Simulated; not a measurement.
**C₂H₅BBr radical: a short trajectory**

What does C₂H₅BBr radical do in its first 30 fs at constant energy, with the temperature set to 1500 K?

Program: an electronic-structure code, Gaussian basis. Level of theory: revPBE/6-31G* with D3(BJ) dispersion. These are calculated values, not measurements.

### 1 Structure used throughout

The geometry comes from an earlier relaxation with PBE0-D4 in a triple-zeta def2 set; it is a stationary point, not always the lowest conformer.

SMILES `CC[B]Br`, 9 atoms, charge 0, spin multiplicity 2.

Atoms are counted from 1 here; the program's logs count them from 0.

Bond lengths: C1–C2 1.525 Å, C1–H5 1.092 Å, C1–H6 1.092 Å, C1–H7 1.092 Å, C2–B3 1.546 Å, C2–H8 1.100 Å, C2–H9 1.100 Å, B3–Br4 1.891 Å. Angles: C2–C1–H5 111.1°, C2–C1–H6 111.1°, C2–C1–H7 111.3°, H5–C1–H6 107.3°, H5–C1–H7 107.9°, H6–C1–H7 107.9°, C1–C2–B3 116.8°, C1–C2–H8 110.9°, C1–C2–H9 110.9°, B3–C2–H8 106.6°, B3–C2–H9 106.6°, H8–C2–H9 104.2°, C2–B3–Br4 125.6°.

Coordinates:

```
atom     x (Å)     y (Å)     z (Å)
  C1  -0.33384   1.06234   0.38231
  C2   0.36056  -0.19024  -0.14033
  B3  -0.50897  -1.46082  -0.28279
 Br4   0.09343  -3.14247  -0.90232
  H5  -1.15774   1.35672  -0.27068
  H6  -0.75092   0.89465   1.37720
  H7   0.36026   1.90329   0.44678
  H8   0.81236  -0.00662  -1.12684
  H9   1.21328  -0.46304   0.49957
```

### 2 Dynamics

Contents of in.yaml:

```yaml
crystal:
  periodic: [false, false, false]
  atoms:
    - {symbol: C, position_ang: [-0.333839, 1.062340, 0.382313]}
    - {symbol: C, position_ang: [0.360558, -0.190243, -0.140330]}
    - {symbol: B, position_ang: [-0.508974, -1.460824, -0.282791]}
    - {symbol: Br, position_ang: [0.093429, -3.142471, -0.902318]}
    - {symbol: H, position_ang: [-1.157740, 1.356719, -0.270680]}
    - {symbol: H, position_ang: [-0.750922, 0.894645, 1.377196]}
    - {symbol: H, position_ang: [0.360256, 1.903290, 0.446781]}
    - {symbol: H, position_ang: [0.812355, -0.006618, -1.126841]}
    - {symbol: H, position_ang: [1.213276, -0.463037, 0.499571]}
basis:
  gaussian: {orbitals: "6-31G*"}
magnetization: {spin_polarized: true, initial_magnetization: 1}
hamiltonian: {xc: {name: revPBE}, dispersion: d3bj}
md: {timestep: 1 fs, n_steps: 30, ensemble: nve, temperature: 1500, initial_velocities: maxwell_boltzmann, seed: 101}
```

Started as:

```bash
$ dft run in.yaml --threads 4 --pin off --events-out ev --progress --plain --max-ram 10444MiB
```

The program printed:

```text
Functional definition: revPBE
  name "revPBE"
  cite "Zhang & Yang, Phys. Rev. Lett. 80, 890 (1998) doi:10.1103/PhysRevLett.80.890"
  cite "Perdew, Burke & Ernzerhof, Phys. Rev. Lett. 77, 3865 (1996) doi:10.1103/PhysRevLett.77.3865"
  parameter kappa = 1.245
  parameter beta = 0.06672455060314922
  exchange = pbe_x(kappa = kappa, mu = beta*pi^2/3)
  correlation = pbe_c(beta = beta)
1049 factors; their error is unknown
mean field evaluation 1: about -72855.0302 eV, gradient 3.8e1 eV
mean field evaluation 2: about -72843.3549 eV, gradient 5.8e1 eV
mean field evaluation 4: about -72862.2100 eV, gradient 4.1e0 eV
mean field evaluation 8: about -72862.2310 eV, gradient 2.2e-1 eV
mean field evaluation 16: about -72862.2312 eV, gradient 3.7e-5 eV
mean field -72862.23121590 eV, -2677.6376093903 hartree, gradient 3.7e-5 eV, S^2 0.752513; 0 other end points of the search recorded, 0 dependent functions left out
the calculation of the forces begins
reference -72862.23124731 eV, -2677.6376105446 hartree; 29, 28 occupied and 61, 62 virtual orbitals, 1049 factors
md step     0: t =     0.00 fs  T =  1500.0 K  F+E_penalty+E_count = -72862.68491335 eV  E_kin = 1.357230 eV  conserved = -72861.32768336 eV  (30 SCF iters)
these checks for a lower state are left out or cut short: starts, cluster_reference, orbital_swaps, neighbouring_geometries, increment
1049 factors; their error is unknown
mean field -72862.06895217 eV, -2677.6316463081 hartree, gradient 1.2e-5 eV, S^2 0.752544; 0 other end points of the search recorded, 0 dependent functions left out
the calculation of the forces begins
reference -72862.06898387 eV, -2677.6316474730 hartree; 29, 28 occupied and 61, 62 virtual orbitals, 1049 factors
md step     1: t =     1.00 fs  T =  1344.7 K  F+E_penalty+E_count = -72862.51930356 eV  E_kin = 1.216690 eV  conserved = -72861.30261376 eV  (32 SCF iters, 5 dispersion substeps)
these checks for a lower state are left out or cut short: starts, cluster_reference, orbital_swaps, neighbouring_geometries, increment
1049 factors; their error is unknown
mean field -72861.65594448 eV, -2677.6164685555 hartree, gradient 1.1e-5 eV, S^2 0.752582; 0 other end points of the search recorded, 0 dependent functions left out
the calculation of the forces begins
reference -72861.65597661 eV, -2677.6164697363 hartree; 29, 28 occupied and 61, 62 virtual orbitals, 1049 factors
md step     2: t =     2.00 fs  T =   909.8 K  F+E_penalty+E_count = -72862.10457756 eV  E_kin = 0.823211 eV  conserved = -72861.28136638 eV  (33 SCF iters, 5 dispersion substeps)
[... from here on, the SCF cycles and remarks between the steps are left out ...]
md step     3: t =     3.00 fs  T =   539.9 K  F+E_penalty+E_count = -72861.75976779 eV  E_kin = 0.488524 eV  conserved = -72861.27124347 eV  (34 SCF iters, 5 dispersion substeps)
md step     4: t =     4.00 fs  T =   418.3 K  F+E_penalty+E_count = -72861.64787383 eV  E_kin = 0.378503 eV  conserved = -72861.26937104 eV  (33 SCF iters, 5 dispersion substeps)
md step     5: t =     5.00 fs  T =   579.5 K  F+E_penalty+E_count = -72861.79920941 eV  E_kin = 0.524379 eV  conserved = -72861.27483088 eV  (33 SCF iters, 5 dispersion substeps)
md step     6: t =     6.00 fs  T =   923.1 K  F+E_penalty+E_count = -72862.12518943 eV  E_kin = 0.835243 eV  conserved = -72861.28994664 eV  (33 SCF iters, 5 dispersion substeps)
md step     7: t =     7.00 fs  T =  1187.5 K  F+E_penalty+E_count = -72862.38952948 eV  E_kin = 1.074437 eV  conserved = -72861.31509258 eV  (33 SCF iters, 5 dispersion substeps)
md step     8: t =     8.00 fs  T =  1023.4 K  F+E_penalty+E_count = -72862.25073414 eV  E_kin = 0.925969 eV  conserved = -72861.32476520 eV  (33 SCF iters, 5 dispersion substeps)
md step     9: t =     9.00 fs  T =   502.8 K  F+E_penalty+E_count = -72861.71733733 eV  E_kin = 0.454927 eV  conserved = -72861.26241032 eV  (33 SCF iters, 5 dispersion substeps)
md step    10: t =    10.00 fs  T =   454.6 K  F+E_penalty+E_count = -72861.66881350 eV  E_kin = 0.411296 eV  conserved = -72861.25751798 eV  (30 SCF iters, 5 dispersion substeps)
md step    11: t =    11.00 fs  T =   940.7 K  F+E_penalty+E_count = -72862.17151265 eV  E_kin = 0.851178 eV  conserved = -72861.32033475 eV  (31 SCF iters, 5 dispersion substeps)
md step    12: t =    12.00 fs  T =  1140.5 K  F+E_penalty+E_count = -72862.34954665 eV  E_kin = 1.031979 eV  conserved = -72861.31756718 eV  (33 SCF iters, 5 dispersion substeps)
md step    13: t =    13.00 fs  T =   890.0 K  F+E_penalty+E_count = -72862.09868980 eV  E_kin = 0.805271 eV  conserved = -72861.29341846 eV  (33 SCF iters, 5 dispersion substeps)
md step    14: t =    14.00 fs  T =   503.8 K  F+E_penalty+E_count = -72861.73265054 eV  E_kin = 0.455842 eV  conserved = -72861.27680846 eV  (33 SCF iters, 5 dispersion substeps)
md step    15: t =    15.00 fs  T =   258.9 K  F+E_penalty+E_count = -72861.50431112 eV  E_kin = 0.234218 eV  conserved = -72861.27009267 eV  (34 SCF iters, 5 dispersion substeps)
md step    16: t =    16.00 fs  T =   275.6 K  F+E_penalty+E_count = -72861.52041300 eV  E_kin = 0.249339 eV  conserved = -72861.27107413 eV  (33 SCF iters, 5 dispersion substeps)
md step    17: t =    17.00 fs  T =   537.2 K  F+E_penalty+E_count = -72861.76572955 eV  E_kin = 0.486091 eV  conserved = -72861.27963874 eV  (34 SCF iters, 5 dispersion substeps)
md step    18: t =    18.00 fs  T =   892.5 K  F+E_penalty+E_count = -72862.10490556 eV  E_kin = 0.807557 eV  conserved = -72861.29734854 eV  (31 SCF iters, 5 dispersion substeps)
md step    19: t =    19.00 fs  T =  1051.7 K  F+E_penalty+E_count = -72862.27231236 eV  E_kin = 0.951613 eV  conserved = -72861.32069904 eV  (33 SCF iters, 5 dispersion substeps)
md step    20: t =    20.00 fs  T =   753.6 K  F+E_penalty+E_count = -72861.99248235 eV  E_kin = 0.681858 eV  conserved = -72861.31062439 eV  (33 SCF iters, 5 dispersion substeps)
md step    21: t =    21.00 fs  T =   357.3 K  F+E_penalty+E_count = -72861.57150146 eV  E_kin = 0.323307 eV  conserved = -72861.24819477 eV  (33 SCF iters, 5 dispersion substeps)
md step    22: t =    22.00 fs  T =   568.1 K  F+E_penalty+E_count = -72861.80220120 eV  E_kin = 0.514012 eV  conserved = -72861.28818969 eV  (33 SCF iters, 5 dispersion substeps)
md step    23: t =    23.00 fs  T =   997.0 K  F+E_penalty+E_count = -72862.22230979 eV  E_kin = 0.902106 eV  conserved = -72861.32020349 eV  (32 SCF iters, 5 dispersion substeps)
md step    24: t =    24.00 fs  T =  1052.0 K  F+E_penalty+E_count = -72862.25953955 eV  E_kin = 0.951839 eV  conserved = -72861.30770040 eV  (33 SCF iters, 5 dispersion substeps)
md step    25: t =    25.00 fs  T =   786.7 K  F+E_penalty+E_count = -72861.99984034 eV  E_kin = 0.711849 eV  conserved = -72861.28799142 eV  (33 SCF iters, 5 dispersion substeps)
md step    26: t =    26.00 fs  T =   484.8 K  F+E_penalty+E_count = -72861.71381013 eV  E_kin = 0.438656 eV  conserved = -72861.27515379 eV  (34 SCF iters, 5 dispersion substeps)
md step    27: t =    27.00 fs  T =   359.0 K  F+E_penalty+E_count = -72861.59586319 eV  E_kin = 0.324817 eV  conserved = -72861.27104596 eV  (34 SCF iters, 5 dispersion substeps)
md step    28: t =    28.00 fs  T =   482.6 K  F+E_penalty+E_count = -72861.71078109 eV  E_kin = 0.436647 eV  conserved = -72861.27413430 eV  (35 SCF iters, 5 dispersion substeps)
md step    29: t =    29.00 fs  T =   803.8 K  F+E_penalty+E_count = -72862.01130759 eV  E_kin = 0.727283 eV  conserved = -72861.28402412 eV  (33 SCF iters, 5 dispersion substeps)
these checks for a lower state are left out or cut short: starts, cluster_reference, orbital_swaps, neighbouring_geometries, increment
1049 factors; their error is unknown
mean field -72861.89031019 eV, -2677.6250813364 hartree, gradient 1.4e-5 eV, S^2 0.752561; 0 other end points of the search recorded, 0 dependent functions left out
the calculation of the forces begins
reference -72861.89034281 eV, -2677.6250825353 hartree; 29, 28 occupied and 61, 62 virtual orbitals, 1049 factors
1049 factors; their error is unknown
mean field evaluation 256: about -72861.9515 eV, gradient 5.1e-2 eV
mean field -72861.89031019 eV, -2677.6250813364 hartree, gradient 2.3e-5 eV, S^2 0.752561; 1 other end points of the search recorded, 0 dependent functions left out
the calculation of the forces begins
reference -72861.89034281 eV, -2677.6250825353 hartree; 29, 28 occupied and 61, 62 virtual orbitals, 1049 factors
md step    30: t =    30.00 fs  T =  1147.9 K  F+E_penalty+E_count = -72862.34134913 eV  E_kin = 1.038640 eV  conserved = -72861.30270889 eV  (32 SCF iters, 5 dispersion substeps)
Total energy: -72862.34138176 eV, -2677.6416579107 hartree
Atom 0 at    -0.326066     1.082295     0.375585 Å, force    -2.433097     0.381460    -1.615452 eV/Å
Atom 1 at     0.365453    -0.168729    -0.168523 Å, force    -0.697337    -0.200554    -1.919668 eV/Å
Atom 2 at    -0.476682    -1.483640    -0.125567 Å, force    -0.133220    -0.158187    -0.000961 eV/Å
Atom 3 at     0.092587    -3.146558    -0.911828 Å, force    -0.004231    -0.037318     0.025078 eV/Å
Atom 4 at    -0.767386     1.650396    -0.543163 Å, force     0.891268    -0.339704     1.463412 eV/Å
Atom 5 at    -1.255210     0.843174     0.946934 Å, force     0.398040    -0.159880     0.020445 eV/Å
Atom 6 at     0.253124     1.723509     1.012143 Å, force     0.788407     0.640742     0.218696 eV/Å
Atom 7 at     0.516787    -0.036996    -1.335445 Å, force     0.404911    -0.232659     1.854757 eV/Å
Atom 8 at     1.299404    -0.420556     0.329425 Å, force     0.785258     0.106099    -0.046307 eV/Å
Dipole moment:     0.121626     0.302277     0.028205 e Å
```

It took 29 s on 4 threads of AMD EPYC 7R13, shared host.

### 3 Frames and traces

Every 2 steps, with energies from the start:

```
time (fs)  T (K)  potential (meV)  conserved (meV)  C1–H5 (Å)
      0.0   1500              0.0             0.00      1.092
      2.0    910            580.3            46.32      1.275
      4.0    418           1037.0            58.31      1.330
      6.0    923            559.7            37.74      1.233
      8.0   1023            434.2             2.92      1.032
     10.0    455           1016.1            70.16      0.959
     12.0   1141            335.4            10.12      1.142
     14.0    504            952.3            50.88      1.305
     16.0    276           1164.5            56.61      1.326
     18.0    893            580.0            30.33      1.198
     20.0    754            692.4            17.06      0.992
     22.0    568            882.7            39.49      0.977
     24.0   1052            425.4            19.98      1.180
     26.0    485            971.1            52.53      1.321
     28.0    483            974.1            53.55      1.316
     30.0   1148            343.6            24.97      1.167
```

Positions (Å) and forces (eV/Å) at 30.0 fs:

```xyz
9

C    -0.326    1.082    0.376   -2.433    0.381   -1.615
C     0.365   -0.169   -0.169   -0.697   -0.201   -1.920
B    -0.477   -1.484   -0.126   -0.133   -0.158   -0.001
Br    0.093   -3.147   -0.912   -0.004   -0.037    0.025
H    -0.767    1.650   -0.543    0.891   -0.340    1.463
H    -1.255    0.843    0.947    0.398   -0.160    0.020
H     0.253    1.724    1.012    0.788    0.641    0.219
H     0.517   -0.037   -1.335    0.405   -0.233    1.855
H     1.299   -0.421    0.329    0.785    0.106   -0.046
```

### 4 Results

| quantity | value |
| --- | --- |
| length | 30 steps of 1.0 fs |
| temperature, first and last frame | 1500, 1148 K |
| temperature, second half | mean 676 K, from 259 to 1148 K |
| swing of the potential | 1181 meV |
| largest change of the conserved energy | 79.49 meV |
| range of C1–H5 | 0.941 to 1.338 Å |

The temperature starts at 1500 K and ranges from 259 to 1500 K; in so small a system it swings widely. The conserved energy moves by 79.49 meV, 6.7 % of the potential's swing. C1–H5 swings most, by 0.40 Å; no bond breaks. A run of 30 fs gives no averages.
